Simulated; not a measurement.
**CaTlCl3: one candidate of a structure search**

Aim: relax a trial structure of CaTlCl3 and see where it ends.

Program: an electronic-structure code. Level of theory: DFT PBE, scalar-relativistic, plane waves, PAW. These are calculated values, not measurements.

### Step 1. Starting point

It takes space group Pm-3m (No. 221, cubic). Conventional cell: a = 5.040 Å, b = 5.040 Å, c = 5.040 Å, α = 90.00°, β = 90.00°, γ = 90.00°. Ca (site symmetry m-3m) is surrounded by 12 Cl at 3.56 Å. Tl (site symmetry m-3m) has 6 Cl at 2.52 Å as nearest neighbours. Cl (site symmetry 4/mmm) is surrounded by 2 Tl at 2.52 Å and 4 Ca at 3.56 Å.

As a file:

```cif
data_structure
_symmetry_space_group_name_H-M 'P 1'
_symmetry_Int_Tables_number 1
_cell_length_a 5.0396
_cell_length_b 5.0396
_cell_length_c 5.0396
_cell_angle_alpha 90.000
_cell_angle_beta 90.000
_cell_angle_gamma 90.000
_cell_volume 127.99
loop_
_atom_site_label
_atom_site_type_symbol
_atom_site_fract_x
_atom_site_fract_y
_atom_site_fract_z
_atom_site_occupancy
Ca1 Ca 0.50000 0.50000 0.50000 1
Tl1 Tl 0.00000 0.00000 0.00000 1
Cl1 Cl 0.00000 0.50000 0.00000 1
Cl2 Cl 0.00000 0.00000 0.50000 1
Cl3 Cl 0.50000 0.00000 0.00000 1
```

Recipe of the guess: species swapped into a database cell of CaTiO3 (Pm-3m, No. 221), with Tl on the Ti sites and Cl on the O sites. Its size is a rough estimate.

### Step 2. Probe: one point on a coarse mesh

Contents of input.yaml:

```yaml
crystal:
  lattice:
    - [5.03955538, 0.0, 0.0]
    - [0.0, 5.03955538, 0.0]
    - [0.0, 0.0, 5.03955538]
  atoms:
    - { symbol: Ca, position: [0.5, 0.5, 0.5] }
    - { symbol: Tl, position: [0.0, 0.0, 0.0] }
    - { symbol: Cl, position: [0.0, 0.5, 0.0] }
    - { symbol: Cl, position: [0.0, 0.0, 0.5] }
    - { symbol: Cl, position: [0.5, 0.0, 0.0] }
basis:
  ecutwfc: 420
kpoints:
  mp_grid: { grid: [4, 4, 4] }
hamiltonian:
  xc: pbe
scf:
  occupations: { method: gaussian, width: 0.1 }
  lower_state_search: "off"
output:
  forces: true
  stress: true
  eigenvalues: true
```

Run with:

```sh
$ dft run input.yaml --threads 1 --pin off --max-ram 2048MiB --backend cpu --events-out ev --progress --plain --runs-dir out
```

What it wrote (excerpt; [...] marks lines left out):

```text
Warning: RAYON_NUM_THREADS=1 ignored (pool sized by the plan → 1); use --threads N
[...]
Pseudopotentials: kind: paw
Pseudopotential: Ca, paw, valence charge 10, recommended cutoff 420 eV (normal), Ca.paw
Pseudopotential: Tl, paw, valence charge 13, recommended cutoff 420 eV (normal), Tl.paw
Pseudopotential: Cl, paw, valence charge 7, recommended cutoff 420 eV (normal), Cl.paw
Functional definition: PBE
[...]
Crystal: 5 atoms, lattice volume = 127.990 Å³
Basis set: ecut = 420 eV, 2517 PW (Γ), exchange–correlation on 72×72×72 points (8 copies of the dense FFT grid, shifted against one another)
Bands: 27, of which v1, the nominal top of the filled ones, is band 22 counted from 1 (21 counted from 0)
[...]
SCF converged after 10 iterations
Free energy (F): -16502.476377 eV
[...]
E sigma→0 (E₀):  -16502.462879 eV
Entropy (-TS):   -0.026996 eV (-5.399 meV/atom)
Fermi energy:    8.561467 eV
[...]
--- Forces (eV/Å), atoms counted from 1 ---
  atom   1  Ca     0.00000000    -0.00000000     0.00000000
  atom   2  Tl     0.00000000     0.00000000    -0.00000000
  atom   3  Cl     0.00000000     0.00000000     0.00000000
  atom   4  Cl     0.00000000     0.00000000    -0.00000000
  atom   5  Cl     0.00000000    -0.00000000     0.00000000
[...]
--- Stress (GPa, compression-positive) ---
       14.617607       0.000000       0.000000
        0.000000      14.617607      -0.000000
        0.000000       0.000000      14.617607
  P = ⅓ Tr σ = 14.6176 GPa (146.176 kbar)
--- Band table (eV; the first three rows and the last of 10) ---
[... band rows left out ...]
[...]
```

It took 2.8 s on 1 thread of Arm Neoverse V1, shared host; peak memory 0.35 GiB.

Read-out: pressure 14.6 GPa, largest force 0.00 eV/Å, gap on this mesh none (metal). A cheap, loose relaxation comes first.

(Continued in part 2 of 3.)
